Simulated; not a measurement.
**CaCo2As2 (I4/mmm): electronic structure**

What is the electronic structure of CaCo2As2 (I4/mmm) at the cell found before?

Program: an electronic-structure code. Level of theory: DFT PBE, scalar-relativistic, plane waves, PAW. These are calculated values, not measurements.

**The experiment to reproduce.**

“Crystallographic, Electronic, Thermal and Magnetic Properties of Single-Crystal SrCo2As2”, 2013, arxiv:1306.5222 quotes, for a bulk crystal of CaCo2As2: lattice constant a 3.9831 ± 0.0002 Å; lattice constant c 10.2732 ± 0.0006 Å.

The runs below are set against these values where they give the same quantity.

## 1. Starting point

It takes space group I4/mmm (No. 139, tetragonal). The conventional cell has a = 4.013 Å, b = 4.013 Å, c = 10.250 Å, α = 90.00°, β = 90.00°, γ = 90.00°. Ca (site symmetry 4/mmm) is surrounded by 8 As at 3.16 Å and 8 Co at 3.25 Å. Co (site symmetry -4m2) is surrounded by 4 As at 2.33 Å. Around As (site symmetry 4mm) lie 4 Co at 2.33 Å and 1 As at 2.76 Å and 4 Ca at 3.16 Å.

As a file:

```
Ca Co As
1.0
     4.01257    0.00000    0.00000
     0.00000    4.01257    0.00000
     0.00000    0.00000   10.25047
Ca Co As
2 4 4
Direct
  0.00000 0.00000 0.00000
  0.50000 0.50000 0.50000
  0.00000 0.50000 0.25000
  0.50000 0.00000 0.25000
  0.50000 0.00000 0.75000
  0.00000 0.50000 0.75000
  0.00000 0.00000 0.36520
  0.00000 0.00000 0.63480
  0.50000 0.50000 0.86520
  0.50000 0.50000 0.13480
```

The moments start at Co 0.69, -0.69 μB.

## 2. Bands and density of states at the final cell

The input, input.yaml:

```yaml
crystal:
  lattice:
    - [4.0125740886, 0.0, 0.0]
    - [0.0, 4.0125740886, 0.0]
    - [0.0, 0.0, 10.250474909]
  atoms:
    - { symbol: Ca, position: [0.0, 0.0, 3.529e-07] }
    - { symbol: Co, position: [0.0, 0.5, 0.25], spin: 0.69 }
    - { symbol: Co, position: [0.5, 0.0, 0.25], spin: 0.69 }
    - { symbol: As, position: [0.0, 0.0, 0.3652029546] }
    - { symbol: As, position: [0.0, 0.0, 0.6347970303] }
    - { symbol: Ca, position: [0.5, 0.5, 0.4999996471] }
    - { symbol: Co, position: [0.5, 1.0, 0.75], spin: -0.69 }
    - { symbol: Co, position: [1.0, 0.5, 0.75], spin: -0.69 }
    - { symbol: As, position: [0.5, 0.5, 0.8652029697] }
    - { symbol: As, position: [0.5, 0.5, 1.1347970454] }
basis:
  ecutwfc: 420
  ecutrho_ratio: 4
kpoints:
  mp_grid: { grid: [10, 10, 4] }
  band_path:
    path:
      - [[0.0, 0.0, 0.0], [0.5, 0.5, 0.0], [0.5, 0.5, 0.5], [0.5, 0.0, 0.5], [0.0, 0.0, 0.0], [0.0, 0.0, 1.0], [0.42338247, 0.0, 1.0]]
      - [[0.57661753, 0.0, 0.0], [0.0, 0.0, 0.0]]
      - [[0.5, 0.5, 0.0], [0.57661753, 0.42338247, 0.0]]
      - [[0.42338247, 0.42338247, 1.0], [0.0, 0.0, 1.0]]
    npoints: 10
hamiltonian:
  xc: pbe
scf:
  occupations: { method: gaussian, width: 0.05 }
  lower_state_search: "off"
  n_extra_bands: 42
output:
  forces: true
  stress: true
  eigenvalues: true
  populations: true
  dos: { projected: true, de: 0.02, nscf_kmesh: { grid: [15, 15, 6] } }
  bader: false
magnetization:
  spin_polarized: true
checkpoint:
  read: start.run
  write: ck
  compress: false
  write_wavefunctions: false
  write_every: 100000
```

start.run is the folder with the converged state of an earlier run on this cell.

Command:

```bash
dft run input.yaml --threads 2 --pin off --max-ram 5120MiB --backend cpu --events-out ev --progress --plain --runs-dir out
```

The log of the run:

```text
Warning: checkpoint.read: spin seed differs: saved 0697da6075bb…, current 367998cc9b93…; the loaded state replaces the seed-built initial guess (but the starting_ns of a DFT+U solve that opens without the state's occupation matrices), so the run may converge into the producing seed's basin, or, where the symmetry group that follows from this deck's starting moments and starting_ns does not hold the saved magnetisation, lose that magnetisation at its first build. Where atoms have moved since the state was saved, this difference can also decide whether moments are moved with them. A self-consistent run of this deck without the state starts from its starting moments and, under a DFT+U term, its starting_ns
Warning: RAYON_NUM_THREADS=2 ignored (pool sized by the plan → 2); use --threads N
scf.n_extra_bands = 42 over 74 filled bands (N_el = 148.0): the run solves 116 bands
Engine: dft, x86_64-unknown-linux-gnu
Pseudopotentials: kind: paw
Pseudopotential: Ca, paw, valence charge 10, recommended cutoff 420 eV (normal), Ca.paw
Pseudopotential: Co, paw, valence charge 17, recommended cutoff 420 eV (normal), Co.paw
Pseudopotential: As, paw, valence charge 15, recommended cutoff 420 eV (normal), As.paw
Functional definition: PBE
  parameter kappa = 0.804
  parameter beta = 0.06672455060314922
  exchange = pbe_x(kappa = kappa, mu = beta*pi^2/3)
  correlation = pbe_c(beta = beta)
Crystal: 10 atoms, lattice volume = 165.040 Å³
Basis set: ecut = 420 eV, 3251 PW (Γ), exchange–correlation on 54×54×144 points (8 copies of the dense FFT grid, shifted against one another)
Bands: 116, of which v1, the nominal top of the filled ones, is band 74 counted from 1 (73 counted from 0)
Symmetry: 16 space group operations
Space group: P4/nmm (ITA 129), of the structure as read, at distance tolerance 5.5e-5 Å
Magnetic group: BNS 129.422 (UNI 1082), of the structure as read, at distance tolerance 5.5e-5 Å
k-points: 63 of 400
Non-local potential: Ca, projectors of the file, l = 0: 3, l = 1: 2, l = 2: 2
Non-local potential: Co, projectors of the file, l = 0: 3, l = 1: 2, l = 2: 3, l = 3: 1
Non-local potential: As, projectors of the file, l = 0: 2, l = 1: 2, l = 2: 3, l = 3: 1
PAW form: soft (Blöchl's): semilocal exchange-correlation on the pseudo side does not see the compensation charge
PAW one-centre angular grid: Ca, 110 points (default); XC on 64 Gauss nodes
PAW one-centre angular grid: Co, 590 points (default); XC on 64 Gauss nodes
PAW one-centre angular grid: As, 590 points (default); XC on 64 Gauss nodes
Initial density: read from a saved state, or passed on in memory by an earlier SCF of this step, an earlier step, the calling program or the single point that the run made first
Stability of the state it starts from, as read at its close in the collinear treatment: not read negative (Ritz values of 1 − χ₀K, real part plus size of imaginary part, from 1.1 to 1.3, by its mixing steps under the symmetry group of the SCF that read it); its run was given moments
Starting moments: Σ|m| = 2.76 μB on 4 of 10 sites; this step starts from the density that it was given
Initial wavefunctions: pseudopotential atomic-orbital guess
Functional: x = pbe(κ = 0.804, μ = 0.2195149727645171), c = pbe(β = 0.06672455060314922)
the translation (0.5, 0.5, 0.5) carries every atom to within crystal.symmetry.tolerance of an atom of its element with the starting moment reversed, but both spin channels are solved: the run starts from a saved state that isn't shown to keep it, or this solve from the single point that its walk made first
iter 1 solved again at ethr=7.16e-6 eV; its pass at ethr=3.10e-3 eV (dr2=1.06e-2 eV) is discarded
SCF iter   1: F=—  HF=-43568.869977 eV  |F-HF|=—  |Δ(HF+E_count)|=         —  Δρ=7.30e-6 (↑7.30e-6 ↓7.29e-6)  dr2=7.16e-8  dr2_m=6.07e-10  M=0.000 μB ∫|m|=2.781 μB  β_m=0.30  ethr=7.16e-6  ⟨swp⟩=5.9  Hψ=93111  notcnv=0  defer=4
eigensolver tolerance schedule: the retry pair's looser diagonalisation over-reported the residual by 148061.77 of it (diagonalisation noise at an unbounded share of the residual, at the tolerance the schedule requests for it); recorded, not acted on — ethr = c·dr2/N_el stays at c = 1.0e-1
preconditioner: auto → Kerker (q_TF=auto, 2.679 Å⁻¹)  [metal: Δε(μ)=0.032 eV  Ē_g=14.015 eV  σ=0.050 eV  W_gap=0.35  n_scr=56 (ndim 8)  ℏωp=24.5 eV  f_vac=0.000  D(μ)=2.60/eV (n_scr^D=16)]
spin=Collinear: Kerker preconditioning applied to the charge; magnetization (m = ρ↑ − ρ↓) channel mixes plain (no charge-response kernel on spin).
SCF iter   2: F=—  HF=-43568.869978 eV  |F-HF|=—  |Δ(HF+E_count)|=   1.52e-6  Δρ=5.13e-6 (↑5.13e-6 ↓5.13e-6)  dr2=8.09e-8  dr2_m=5.60e-11  M=0.000 μB ∫|m|=2.781 μB  β_m=0.30  ethr=4.83e-11  ⟨swp⟩=9.5  Hψ=82628  notcnv=0
SCF iter   3: F=-43568.869978 eV  HF=-43568.869978 eV  |F-HF|=5.39e-9  |Δ(HF+E_count)|=   8.48e-9  Δρ=2.08e-6 (↑2.08e-6 ↓2.07e-6)  dr2=7.20e-9  dr2_m=2.60e-11  M=0.000 μB ∫|m|=2.781 μB  ethr=4.83e-11  ⟨swp⟩=2.0  Hψ=39509  notcnv=0
SCF 1 converged in 3 iterations: F = -43568.869978 eV  dr2 = 7.20e-9
NSCF: frozen V_eff on 94 k-points
the translation (0.5, 0.5, 0.5) carries every atom to within crystal.symmetry.tolerance of an atom of its element with the starting moment reversed, but both spin channels are solved: the SCF whose density it solves on was not solved under it
NSCF: frozen V_eff on 144 k-points
the translation (0.5, 0.5, 0.5) carries every atom to within crystal.symmetry.tolerance of an atom of its element with the starting moment reversed, but both spin channels are solved: the SCF whose density it solves on was not solved under it
SCF converged after 3 iterations
Magnetization: 0.0000 μB (74.0000 up, 74.0000 down)
Absolute magnetization: 2.7823 μB (∫|ρ↑−ρ↓|, with the PAW one-centre terms)
Spin contamination: 1.1551 ħ² per cell (⟨S²⟩ above its minimum at these occupations)
Per-site moments (μB) at R_I (Å): [(-5.116638878318373e-8, 1.3017988623914876), (0.6301224591963206, 0.960308246145099), (0.6301224591963205, 0.960308246145099), (0.006160708080290544, 0.9603082461450992), (-0.006160646969279994, 0.9603082785317328), (-5.1166389369726584e-8, 1.3017988623914876), (-0.6301217454862424, 0.9603082785317324), (-0.6301217454862421, 0.9603082785317324), (-0.006160646969280067, 0.9603082785317324), (0.006160708080290296, 0.960308246145099)]
Free energy (F): -43568.869978 eV
Harris-Foulkes:  -43568.869978 eV  (|F-HF|=5.39e-9)
Internal energy: -43568.866723 eV  (E = F + TS)
E sigma→0 (E₀):  -43568.868351 eV
Entropy (-TS):   -0.003255 eV (-0.326 meV/atom)
Fermi energy:    13.587575 eV
--- Per-component energies (eV) ---
  E_band       = -2237.124223
  E_kinetic    = 2796.820500
  E_local      = -23516.333643  (includes V_loc(G=0)·N_el)
  E_nonlocal   = -712.599411
  E_hartree    = 10935.422125
  E_xc         = -1230.658370
  E_vxc        = -1485.227033  (∫ρ·V_xc dr)
  E_paw        = -15138.256001  (= ΣΔE_a)
  E_vpaw       = -1190.640769  (= ΣTr[D̂ρ^β])
  E_aug_tail   = 0.000262  (compensation charges beyond the density's cutoff)
  E_ewald      = -16703.262184
  E_smearing   = -0.003255  (= −TS)
  E_closure    = 0.000000  (closes the sum)
  Σ components = -43568.869978   (vs F -43568.869978, Δ=0.00e0)
--- Forces (eV/Å), atoms counted from 1 ---
  atom   1  Ca     0.00000000     0.00000000    -0.00001350
  atom   2  Co     0.00000000     0.00000000    -0.00000000
  atom   3  Co     0.00000000     0.00000000     0.00000000
  atom   4  As     0.00000000     0.00000000    -0.00154346
  atom   5  As     0.00000000     0.00000000     0.00154519
  atom   6  Ca     0.00000000     0.00000000     0.00001350
  atom   7  Co     0.00000000     0.00000000     0.00000000
  atom   8  Co     0.00000000     0.00000000     0.00000000
  atom   9  As     0.00000000     0.00000000    -0.00154519
  atom  10  As     0.00000000     0.00000000     0.00154346
  max |Σ_I F_I| component: 2.17e-19 eV/Å
--- Stress (GPa, compression-positive) ---
        0.005642       0.000000       0.000000
        0.000000       0.005642       0.000000
        0.000000       0.000000       0.022425
  P = ⅓ Tr σ = 0.0112 GPa (0.112 kbar)
--- Band table (eV; the first three rows and the last of 126) ---
  k-point 0 ↑: bands = ["-81.5237", "-81.5170", "-80.7739", "-80.7670", "-44.9615", "-44.9615", "-44.9216", "-44.9216", "-44.6370", "-44.6286", "-44.1492", "-44.1492", "-44.1082", "-44.1082", "-44.0682", "-44.0595", "-27.3930", "-27.3928", "-22.4082", "-22.4075", "-22.3865", "-22.3865", "-22.3848", "-22.3848", "-22.3741", "-22.3741", "-22.3724", "-22.3724", "-22.3690", "-22.3683", "-22.3254", "-22.3233", "-22.3217", "-22.3196", "-22.3121", "-22.3099", "-22.3096", "-22.3075", "-8.4368", "-8.4368", "-8.4368", "-8.4368", "-8.4179", "-8.4077", "0.1933", "1.2089", "1.3420", "2.9471", "7.2982", "8.2543", "9.7019", "9.7019", "10.0157", "10.0157", "10.0724", "10.0724", "10.1631", "10.4029", "10.4535", "10.4647", "10.4647", "11.3494", "11.7783", "12.4227", "12.4648", "12.4872", "12.6554", "12.6554", "12.6908", "12.8555", "13.0764", "13.0764", "13.6445", "13.9312", "14.2648", "14.3589", "14.9796", "15.0183", "15.0183", "16.0514", "16.1243", "16.1243", "16.1995", "17.2425", "17.2721", "17.3268", "17.6879", "17.7839", "18.0186", "18.0768", "18.0768", "18.5931", "18.5931", "19.2222", "19.3627", "19.4283", "19.4283", "19.4891", "19.7896", "22.0133", "22.2993", "22.2993", "23.3040", "23.3040", "24.1328", "24.4705", "25.3784", "26.0196", "26.2879", "26.3423", "26.3423", "26.4336", "26.4336", "26.5825", "26.5825", "26.6678"]
  k-point 1 ↑: bands = ["-81.5236", "-81.5170", "-80.7738", "-80.7670", "-44.9615", "-44.9615", "-44.9216", "-44.9216", "-44.6370", "-44.6286", "-44.1492", "-44.1492", "-44.1082", "-44.1082", "-44.0682", "-44.0595", "-27.3929", "-27.3928", "-22.4081", "-22.4076", "-22.3863", "-22.3863", "-22.3851", "-22.3851", "-22.3738", "-22.3738", "-22.3726", "-22.3726", "-22.3689", "-22.3684", "-22.3254", "-22.3234", "-22.3216", "-22.3196", "-22.3121", "-22.3102", "-22.3093", "-22.3075", "-8.4368", "-8.4368", "-8.4368", "-8.4368", "-8.4164", "-8.4092", "0.2665", "0.8226", "1.7987", "2.7667", "7.4850", "8.1662", "9.7079", "9.7079", "9.9429", "9.9429", "10.1537", "10.1773", "10.1773", "10.3502", "10.4030", "10.4235", "10.4235", "11.3493", "11.8124", "12.3891", "12.4443", "12.4900", "12.6563", "12.6563", "12.6908", "12.8562", "13.0726", "13.0726", "13.1323", "13.9312", "14.3918", "14.9040", "15.1407", "15.1407", "15.2464", "15.9335", "15.9335", "16.0955", "16.1589", "17.2544", "17.3146", "17.4374", "17.7943", "17.7976", "18.0414", "18.1094", "18.1094", "18.4891", "18.4891", "18.5754", "18.7384", "19.1684", "19.8383", "19.8383", "20.5001", "21.7810", "21.7810", "21.8287", "23.5445", "23.5445", "24.4493", "25.2523", "25.2553", "25.2553", "25.4171", "25.8258", "26.0938", "26.5317", "26.9046", "27.0964", "27.1521", "27.1521"]
  k-point 2 ↑: bands = ["-81.5237", "-81.5169", "-80.7739", "-80.7670", "-44.9615", "-44.9615", "-44.9216", "-44.9216", "-44.6370", "-44.6286", "-44.1492", "-44.1492", "-44.1082", "-44.1082", "-44.0682", "-44.0595", "-27.3929", "-27.3929", "-22.4079", "-22.4079", "-22.3858", "-22.3858", "-22.3856", "-22.3856", "-22.3733", "-22.3733", "-22.3731", "-22.3731", "-22.3687", "-22.3687", "-22.3253", "-22.3235", "-22.3215", "-22.3196", "-22.3120", "-22.3104", "-22.3092", "-22.3075", "-8.4368", "-8.4368", "-8.4368", "-8.4368", "-8.4128", "-8.4128", "0.4783", "0.4844", "2.3213", "2.3354", "7.8701", "7.8792", "9.7150", "9.7150", "9.9051", "9.9051", "10.1812", "10.2071", "10.2941", "10.2941", "10.3343", "10.3343", "10.4030", "11.3493", "11.8550", "12.3105", "12.4811", "12.4904", "12.6573", "12.6573", "12.6908", "12.8566", "12.8624", "13.0688", "13.0688", "13.9312", "14.5919", "14.7524", "15.3701", "15.3701", "15.6407", "15.6407", "15.9003", "16.0230", "16.8870", "16.9157", "17.2784", "17.2905", "17.8263", "17.8423", "18.0729", "18.2115", "18.2659", "18.2659", "18.2760", "18.2760", "18.5282", "18.5318", "20.7511", "20.7511", "20.7724", "20.7724", "21.2896", "21.2954", "24.2454", "24.2454", "24.2474", "24.2474", "25.1459", "25.1770", "25.4842", "25.6757", "26.8297", "26.8832", "26.9427", "26.9708", "27.4374", "27.4914"]
  k-point 62 ↓: bands = ["-81.5203", "-81.5203", "-80.7704", "-80.7704", "-44.9663", "-44.9663", "-44.9179", "-44.9179", "-44.6325", "-44.6325", "-44.1544", "-44.1544", "-44.1042", "-44.1042", "-44.0636", "-44.0636", "-27.3852", "-27.3852", "-22.4075", "-22.4075", "-22.3877", "-22.3877", "-22.3873", "-22.3873", "-22.3748", "-22.3748", "-22.3744", "-22.3744", "-22.3682", "-22.3682", "-22.3223", "-22.3223", "-22.3186", "-22.3186", "-22.3112", "-22.3112", "-22.3088", "-22.3088", "-8.5012", "-8.5012", "-8.5012", "-8.5012", "-8.3884", "-8.3884", "1.5739", "1.5739", "2.8650", "2.8650", "7.5852", "7.5852", "7.7055", "7.7055", "9.2724", "9.2724", "9.9597", "9.9597", "10.0162", "10.0162", "10.8622", "10.8622", "11.3211", "11.3211", "11.5180", "11.5180", "11.9200", "11.9200", "12.2869", "12.2869", "12.3225", "12.3225", "12.5118", "12.5118", "12.8141", "12.8141", "13.0767", "13.0767", "13.8091", "13.8091", "14.0470", "14.0470", "18.0835", "18.0835", "18.2362", "18.2362", "18.2791", "18.2791", "18.2866", "18.2866", "18.3940", "18.3940", "18.4450", "18.4450", "19.5721", "19.5721", "19.8458", "19.8458", "19.8586", "19.8586", "24.3216", "24.3216", "24.3457", "24.3457", "25.5864", "25.5864", "26.2294", "26.2294", "26.4377", "26.4377", "26.5198", "26.5198", "26.5382", "26.5382", "27.5619", "27.5619", "28.2473", "28.2473"]
--- Löwdin populations: 10 sites ---
  site symbol       q [e]    m [muB]
     0     Ca      8.4382    -0.0000
     1     Co     16.6726     0.6185
     2     Co     16.6726     0.6185
     3     As     15.6310     0.0454
     4     As     15.6310    -0.0454
     5     Ca      8.4382    -0.0000
     6     Co     16.6726    -0.6185
     7     Co     16.6726    -0.6185
     8     As     15.6310    -0.0454
     9     As     15.6310     0.0454
  spilling = 0.012901 (of n_electrons = 148.000000)
```

Wall time 4.9 min (2 threads of Intel Xeon at 2.70GHz, shared host); peak memory 3 GiB.

Result: volume 16.504 Å³/atom, pressure 0.01 GPa, no gap, moments in the atoms' spheres Co 0.63, -0.63 μB.

Levels next to the Fermi level at the named points, in eV from the Fermi level:

| point | filled | empty |
| --- | --- | --- |
| Γ ↑ | -0.73 -0.51 -0.51 | 0.06 0.34 0.68 |
| X ↑ | -0.77 -0.53 -0.53 | 0.28 0.28 0.45 |
| P ↑ | -0.77 -0.51 -0.51 | 0.22 0.22 0.46 |
| N ↑ | -1.23 -0.91 -0.91 | 0.25 0.25 0.85 |
| M ↑ | -0.73 -0.51 -0.51 | 0.06 0.34 0.68 |
| S ↑ | -0.76 -0.33 -0.17 | 0.07 0.16 0.43 |
| S0 ↑ | -0.76 -0.33 -0.17 | 0.07 0.16 0.43 |
| R ↑ | -0.56 -0.52 -0.47 | 0.21 0.45 0.64 |
| G ↑ | -0.56 -0.52 -0.47 | 0.21 0.45 0.64 |
| Γ ↓ | -0.73 -0.51 -0.51 | 0.06 0.34 0.68 |
| X ↓ | -0.77 -0.53 -0.53 | 0.28 0.28 0.45 |
| P ↓ | -0.77 -0.51 -0.51 | 0.22 0.22 0.46 |
| N ↓ | -1.23 -0.91 -0.91 | 0.25 0.25 0.85 |
| M ↓ | -0.73 -0.51 -0.51 | 0.06 0.34 0.68 |
| S ↓ | -0.76 -0.33 -0.17 | 0.07 0.16 0.43 |
| S0 ↓ | -0.76 -0.33 -0.17 | 0.07 0.16 0.43 |
| R ↓ | -0.56 -0.52 -0.47 | 0.21 0.45 0.64 |
| G ↓ | -0.56 -0.52 -0.47 | 0.21 0.45 0.64 |

Bands that cross the Fermi level on the path (counted from 0), with the number of crossings: 72 ↑: 9, 73 ↑: 5, 74 ↑: 3, 75 ↑: 3, 72 ↓: 9, 73 ↓: 5, 74 ↓: 3, 75 ↓: 3.

Counts of states by energy window, in eV from the Fermi level:

| from | to | up | down | Co 3d | As 4p |
| --- | --- | --- | --- | --- | --- |
| -7 | -6 | 0.17 | 0.17 | 0.03 | 0.24 |
| -6 | -5 | 2.75 | 2.75 | 0.74 | 3.59 |
| -5 | -4 | 2.53 | 2.53 | 1.16 | 3.30 |
| -4 | -3 | 4.88 | 4.88 | 3.67 | 5.58 |
| -3 | -2 | 3.38 | 3.38 | 5.31 | 0.92 |
| -2 | -1 | 7.58 | 7.58 | 13.82 | 0.42 |
| -1 | 0 | 4.53 | 4.53 | 7.19 | 1.01 |
| 0 | 1 | 3.40 | 3.40 | 3.99 | 1.71 |
| 1 | 2 | 1.96 | 1.96 | 1.32 | 1.51 |
| 2 | 3 | 1.46 | 1.46 | 0.57 | 0.82 |
| 3 | 4 | 4.36 | 4.36 | 0.66 | 0.79 |
| 4 | 5 | 5.44 | 5.44 | 0.39 | 0.88 |
| 5 | 6 | 2.68 | 2.68 | 0.19 | 0.45 |

The projection uses the shells of the potentials' files: it has no valence p orbitals on Ca, Co, nor d on Ca, so such weight is missing from the shares.

Spin moments on the atoms, as numbers (put along z; the direction is arbitrary without spin–orbit coupling):

| atom | x (μB) | y (μB) | z (μB) |
| --- | --- | --- | --- |
| Co2 | 0.00 | 0.00 | 0.63 |
| Co3 | 0.00 | 0.00 | 0.63 |
| Co7 | 0.00 | 0.00 | -0.63 |
| Co8 | 0.00 | 0.00 | -0.63 |

## 3. What came out

| quantity | value |
| --- | --- |
| pressure | 0.01 GPa |
| gap | none (metal) |
| states at the Fermi level | about 7.4 (mean within 0.5 eV; 5.5 at the level itself) per eV per cell |
| spin moments in spheres | Co 0.63, -0.63 μB |

In words: Only this one magnetic order is considered here. It comes out metallic; the largest share of the states at the Fermi level is Co 3d (67 % of the projected weight, then As 4p with 26 %). Measured lattice constant a of CaCo2As2: 3.9831 Å (quoted in “Crystallographic, Electronic, Thermal and Magnetic Properties of Single-Crystal SrCo2As2”, 2013, arxiv:1306.5222). This calculation gives 4.013 Å (+0.7 %). The calculation is for 0 K without zero-point motion. A measured lattice constant c of CaCo2As2 is 10.2732 Å (quoted in “Crystallographic, Electronic, Thermal and Magnetic Properties of Single-Crystal SrCo2As2”, 2013, arxiv:1306.5222); the calculated 10.250 Å misses it by -0.2 %. 2 values of this kind are on record (10.27 to 10.2732 Å); this one was drawn at random, those with a stated uncertainty first.
